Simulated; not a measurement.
# BeF+ (triplet): one geometry, many settings at distance F1–Be2 = 1.683 Å, part 2 of 2

Gaussian basis; the settings change from run to run. Earlier steps stand in the parts before.

## Step 7: HF/pcseg-2

Contents of in.yaml:

```yaml
crystal:
  periodic: [false, false, false]
  atoms:
    - {symbol: F, position_ang: [0.000000, 0.000000, 0.000000]}
    - {symbol: Be, position_ang: [0.000000, 0.000000, 1.683000]}
basis:
  gaussian: {orbitals: pcseg-2}
total_charge: 1
magnetization: {spin_polarized: false, initial_magnetization: 2}
hamiltonian: {xc: hf}
accuracy: high
output: {orbitals: {seedname: orbitals}}
```

On the command line:

```bash
dft run in.yaml --threads 1 --pin off --events-out ev --progress --plain --max-ram 2393MiB
```

What it wrote:

```text
Functional definition: HF
  name "HF"
  cite "Fock, Z. Phys. 61, 126 (1930) doi:10.1007/BF01340294"
  parent pbe
  exchange = exact_x
  correlation = 0
701 factors; integrals over basis functions are off by at most 3.3e-9 eV
mean field evaluation 1: about -3091.2773 eV, gradient 3.4e1 eV
mean field evaluation 2: about -3091.2801 eV, gradient 3.4e1 eV
mean field evaluation 4: about -3093.4543 eV, gradient 1.6e0 eV
mean field evaluation 8: about -3093.4866 eV, gradient 1.2e-1 eV
mean field evaluation 16: about -3093.4867 eV, gradient 2.9e-8 eV
mean field evaluation 32: about -3093.4867 eV, gradient 1.3e-8 eV
mean field -3093.48673138 eV, -113.6835405376 hartree, gradient 2.9e-8 eV, S^2 2.000000; 1 other end points of the search recorded, 0 dependent functions left out
reference -3093.48673138 eV, -113.6835405376 hartree; 7, 5 occupied and 38, 40 virtual orbitals, 701 factors
Total energy: -3093.48673138 eV, -113.6835405376 hartree
```

Wall time 0.8 s (1 thread of Intel Xeon at 2.50GHz, shared host).

## Step 8: NEVPT2(10,6)/6-31++G**

Contents of in.yaml:

```yaml
crystal:
  periodic: [false, false, false]
  atoms:
    - {symbol: F, position_ang: [0.000000, 0.000000, 0.000000]}
    - {symbol: Be, position_ang: [0.000000, 0.000000, 1.683000]}
basis:
  gaussian: {orbitals: "6-31++G**", fitting: {mean_field: def2-universal-jkfit}}
total_charge: 1
magnetization: {spin_polarized: false, initial_magnetization: 2}
correlation: {method: sc_nevpt2, electrons: all, active_space: {window: {electrons: 10, orbitals: 6}}}
scf: {lower_state_search: full}
```

The command is unchanged.

What it wrote:

```text
Functional definition: HF
  name "HF"
  cite "Fock, Z. Phys. 61, 126 (1930) doi:10.1007/BF01340294"
  parent pbe
  exchange = exact_x
  correlation = 0
128 factors; integrals over basis functions are off by at most 4.2e-1 eV
mean field evaluation 1: about -3090.3805 eV, gradient 3.1e1 eV
mean field evaluation 2: about -3092.0292 eV, gradient 1.5e1 eV
mean field evaluation 4: about -3092.5317 eV, gradient 3.8e-1 eV
mean field evaluation 8: about -3092.4189 eV, gradient 5.7e0 eV
mean field evaluation 16: about -3092.4308 eV, gradient 1.4e0 eV
mean field evaluation 32: about -3085.2993 eV, gradient 6.0e1 eV
mean field -3092.53402600 eV, -113.6485292607 hartree, gradient 1.0e-6 eV, S^2 2.000000; 8 other end points of the search recorded, 0 dependent functions left out
reference -3092.53402600 eV, -113.6485292607 hartree; 7, 5 occupied and 31, 33 virtual orbitals, 128 factors
state -3092.53402600 eV, -113.6485292607 hartree
state -3092.53402600 eV, -113.6485292607 hartree; corrected -3095.83527881 eV, -113.7698480638 hartree
WARN: 4 active orbitals are nearly empty or full. The corrections depend on them more than the energy does, and are more stable in an active space without them
Total energy: -3095.83527881 eV, -113.7698480638 hartree
```

Run time: 0.7 s. Hardware: 1 thread of Intel Xeon at 2.50GHz, shared host.

From the report: 8 determinants; active occupations 2.00, 2.00, 2.00, 2.00, 1.00, 1.00. The report marks this result as in doubt.

## Step 9: BCCD(T)/6-31++G**

Contents of in.yaml:

```yaml
crystal:
  periodic: [false, false, false]
  atoms:
    - {symbol: F, position_ang: [0.000000, 0.000000, 0.000000]}
    - {symbol: Be, position_ang: [0.000000, 0.000000, 1.683000]}
basis:
  gaussian: {orbitals: "6-31++G**"}
total_charge: 1
magnetization: {spin_polarized: true, initial_magnetization: 2}
hamiltonian: {xc: {name: PBE0}}
correlation: {method: bccd_t, electrons: all, diis_vectors: 12}
scf: {omitted_lower_state_checks: [cluster_reference]}
output: {forces: true}
```

Same command.

What it wrote:

```text
Functional definition: PBE0
  name "PBE0"
  cite "Adamo & Barone, J. Chem. Phys. 110, 6158 (1999) doi:10.1063/1.478522"
  cite "Perdew, Burke & Ernzerhof, Phys. Rev. Lett. 77, 3865 (1996) doi:10.1103/PhysRevLett.77.3865"
  parent pbe
  parameter a = 0.25
  parameter kappa = 0.804
  parameter beta = 0.06672455060314922
  exchange = (1 - a)*pbe_x(kappa = kappa, mu = beta*pi^2/3) + a*exact_x
  correlation = pbe_c(beta = beta)
these checks for a lower state are left out or cut short: cluster_reference
308 factors; integrals over basis functions are off by at most 1.2e-3 eV
mean field evaluation 1: about -3095.5693 eV, gradient 3.9e1 eV
mean field evaluation 2: about -3095.5635 eV, gradient 3.9e1 eV
mean field evaluation 4: about -3100.8641 eV, gradient 1.4e0 eV
mean field evaluation 8: about -3100.8796 eV, gradient 4.4e-3 eV
mean field evaluation 16: about -3100.1786 eV, gradient 4.5e0 eV
mean field -3100.87959662 eV, -113.9552233241 hartree, gradient 1.7e-6 eV, S^2 2.001592; 2 other end points of the search recorded, 0 dependent functions left out
reference -3092.47939125 eV, -113.6465214707 hartree; 7, 5 occupied and 31, 33 virtual orbitals, 308 factors
second order -3.86125781 eV of doubles, -0.12046112 eV of singles
cycle   1  -4.08922585 eV  change   -1.1e-1 eV  update   4.4e-2
cycle   2  -4.17042174 eV  change   -8.1e-2 eV  update   1.3e-2
cycle   3  -4.19735432 eV  change   -2.7e-2 eV  update   6.0e-3
cycle   4  -4.19789986 eV  change   -5.5e-4 eV  update   2.3e-3
cycle   5  -4.19790621 eV  change   -6.4e-6 eV  update   1.1e-3
cycle   6  -4.19839810 eV  change   -4.9e-4 eV  update   6.4e-4
cycle   7  -4.19852955 eV  change   -1.3e-4 eV  update   3.5e-4
cycle   8  -4.19852199 eV  change    7.6e-6 eV  update   1.3e-4
cycle   9  -4.19849687 eV  change    2.5e-5 eV  update   4.7e-5
cycle  10  -4.19848587 eV  change    1.1e-5 eV  update   1.7e-5
cycle  11  -4.19848821 eV  change   -2.3e-6 eV  update   5.2e-6
cycle  12  -4.19848861 eV  change   -4.0e-7 eV  update   1.5e-6
cycle  13  -4.19848828 eV  change    3.3e-7 eV  update   5.0e-7
perturbative correction -0.07376915 eV, -0.0027109661 hartree
the calculation of the forces begins
Total energy: -3096.75164868 eV, -113.8035240352 hartree
Atom 0 at     0.000000     0.000000     0.000000 Å, force     0.000000     0.000000    -0.862437 eV/Å
Atom 1 at     0.000000     0.000000     1.683000 Å, force    -0.000000    -0.000000     0.862437 eV/Å
Dipole moment:    -0.000000     0.000000     0.524327 e Å
Checks for a lower state left out: cluster_reference
```

Wall time 8.5 s (1 thread of Intel Xeon at 2.50GHz, shared host).

From the report: ⟨S²⟩ of the determinant 2.002 (pure triplet: 2.00); correlation -4.2723 eV; largest double amplitude 0.03.

## Step 10: MRCISD+Q(relaxed)(6,5)/cc-pVDZ

Contents of in.yaml:

```yaml
crystal:
  periodic: [false, false, false]
  atoms:
    - {symbol: F, position_ang: [0.000000, 0.000000, 0.000000]}
    - {symbol: Be, position_ang: [0.000000, 0.000000, 1.683000]}
basis:
  gaussian: {orbitals: cc-pVDZ}
total_charge: 1
magnetization: {spin_polarized: false, initial_magnetization: 2}
correlation: {method: fic_mrcisd_q_relaxed, electrons: all, active_space: {window: {electrons: 6, orbitals: 5}, states: [{multiplicity: 3, weights: [1, 1, 1]}], root: 2}}
scf: {lower_state_search: light}
```

The command is unchanged.

What it wrote:

```text
Functional definition: HF
  name "HF"
  cite "Fock, Z. Phys. 61, 126 (1930) doi:10.1007/BF01340294"
  parent pbe
  exchange = exact_x
  correlation = 0
459 factors; integrals over basis functions are off by at most 1.6e-7 eV
mean field evaluation 1: about -3090.5892 eV, gradient 2.9e1 eV
mean field evaluation 2: about -3090.5941 eV, gradient 2.9e1 eV
mean field evaluation 4: about -3092.5708 eV, gradient 1.4e0 eV
mean field evaluation 8: about -3092.6016 eV, gradient 1.4e-4 eV
mean field evaluation 16: about -3092.6015 eV, gradient 7.8e-2 eV
mean field -3092.60157203 eV, -113.6510115315 hartree, gradient 1.1e-6 eV, S^2 2.000000; 4 other end points of the search recorded, 0 dependent functions left out
reference -3092.60157203 eV, -113.6510115315 hartree; 7, 5 occupied and 21, 23 virtual orbitals, 459 factors
state -3092.90828960 eV, -113.6622831943 hartree
state -3092.90828960 eV, -113.6622831943 hartree
state -3091.37082668 eV, -113.6057824742 hartree
contracted CI cycle   1: correlation 0.00000000 eV, 0.0000000000 hartree, residual 2.68e1 eV
contracted CI cycle   2: correlation -4.04081891 eV, -0.1484973561 hartree, residual 3.73e0 eV
contracted CI cycle   3: correlation -4.14931945 eV, -0.1524846772 hartree, residual 9.38e-1 eV
contracted CI cycle   4: correlation -4.15834718 eV, -0.1528164402 hartree, residual 3.31e-1 eV
contracted CI cycle   5: correlation -4.15945410 eV, -0.1528571187 hartree, residual 1.12e-1 eV
contracted CI cycle   6: correlation -4.15957484 eV, -0.1528615559 hartree, residual 4.01e-2 eV
contracted CI cycle   7: correlation -4.15959219 eV, -0.1528621936 hartree, residual 1.55e-2 eV
contracted CI cycle   8: correlation -4.15959492 eV, -0.1528622938 hartree, residual 6.11e-3 eV
contracted CI cycle   9: correlation -4.15959536 eV, -0.1528623102 hartree, residual 2.47e-3 eV
contracted CI cycle  10: correlation -4.15959544 eV, -0.1528623128 hartree, residual 1.00e-3 eV
contracted CI cycle   1: correlation 0.00000000 eV, 0.0000000000 hartree, residual 2.68e1 eV
contracted CI cycle   2: correlation -4.04081891 eV, -0.1484973561 hartree, residual 3.73e0 eV
contracted CI cycle   3: correlation -4.14931945 eV, -0.1524846772 hartree, residual 9.38e-1 eV
contracted CI cycle   4: correlation -4.15834718 eV, -0.1528164403 hartree, residual 3.31e-1 eV
contracted CI cycle   5: correlation -4.15945410 eV, -0.1528571188 hartree, residual 1.12e-1 eV
contracted CI cycle   6: correlation -4.15957484 eV, -0.1528615559 hartree, residual 4.01e-2 eV
contracted CI cycle   7: correlation -4.15959219 eV, -0.1528621936 hartree, residual 1.55e-2 eV
contracted CI cycle   8: correlation -4.15959492 eV, -0.1528622938 hartree, residual 6.11e-3 eV
contracted CI cycle   9: correlation -4.15959536 eV, -0.1528623102 hartree, residual 2.47e-3 eV
contracted CI cycle  10: correlation -4.15959544 eV, -0.1528623128 hartree, residual 1.00e-3 eV
state -3092.90828960 eV, -113.6622831943 hartree; corrected -3097.20168527 eV, -113.8200625748 hartree
state -3092.90828960 eV, -113.6622831943 hartree; corrected -3097.20168527 eV, -113.8200625748 hartree
contracted CI cycle   1: correlation 0.00000000 eV, 0.0000000000 hartree, residual 2.75e1 eV
contracted CI cycle   2: correlation -4.30072883 eV, -0.1580488695 hartree, residual 3.63e0 eV
contracted CI cycle   3: correlation -4.41304641 eV, -0.1621764644 hartree, residual 8.62e-1 eV
contracted CI cycle   4: correlation -4.42112181 eV, -0.1624732298 hartree, residual 2.86e-1 eV
contracted CI cycle   5: correlation -4.42205430 eV, -0.1625074981 hartree, residual 1.11e-1 eV
contracted CI cycle   6: correlation -4.42222423 eV, -0.1625137430 hartree, residual 4.83e-2 eV
contracted CI cycle   7: correlation -4.42225768 eV, -0.1625149722 hartree, residual 2.20e-2 eV
contracted CI cycle   8: correlation -4.42226352 eV, -0.1625151870 hartree, residual 8.31e-3 eV
contracted CI cycle   9: correlation -4.42226439 eV, -0.1625152186 hartree, residual 3.34e-3 eV
contracted CI cycle  10: correlation -4.42226452 eV, -0.1625152235 hartree, residual 1.08e-3 eV
state -3091.37082668 eV, -113.6057824742 hartree; corrected -3095.95144984 eV, -113.7741172704 hartree
Total energy: -3095.95144984 eV, -113.7741172704 hartree
```

Run time: 3.8 s. Hardware: 1 thread of Intel Xeon at 2.50GHz, shared host.


## Step 11: The runs in one table

Where basis and cores are those of an earlier UCCSDT(Q)/cc-pVTZ run (-3099.7192 eV), and the state is the same kind, the miss against it is given. † marks a result that the program doubts.

```tsv
level	correlated	functions	energy (eV)	from UCCSDT(Q) (meV)	time
CISD/def2-SVPD	all	35	-3094.2980		7.5 s
HF/6-31G		18	-3092.1971		0.28 s
HF/def2-TZVP		50	-3093.5979		0.28 s
CCSD on UHF/cc-pVTZ	outside noble gas	60	-3099.5883	130.8	9 s
CCSDT on UHF/6-31G	valence	18	-3094.7428		2.2 s
HF/pcseg-2		45	-3093.4867		0.8 s
NEVPT2(10,6)/6-31++G** †	all	38	-3095.8353		0.7 s
BCCD(T)/6-31++G** (on PBE0 orbitals)	all	38	-3096.7516		8.5 s
MRCISD+Q(relaxed)(6,5)/cc-pVDZ (excited root 2 of an average)	all	28	-3095.9514		3.8 s
```

## Step 12: What came out

This closing draws on all 2 parts.

```
quantity                     value
    runs                         9
quickest          HF/6-31G, 0.28 s
 slowest  CCSD on UHF/cc-pVTZ, 9 s
```

In words: Total energies in different bases, with other cores or another treatment of relativity can't be set against each other. CCSD on UHF/cc-pVTZ took 32 times as long as HF/6-31G; the jobs differ in more than the method.
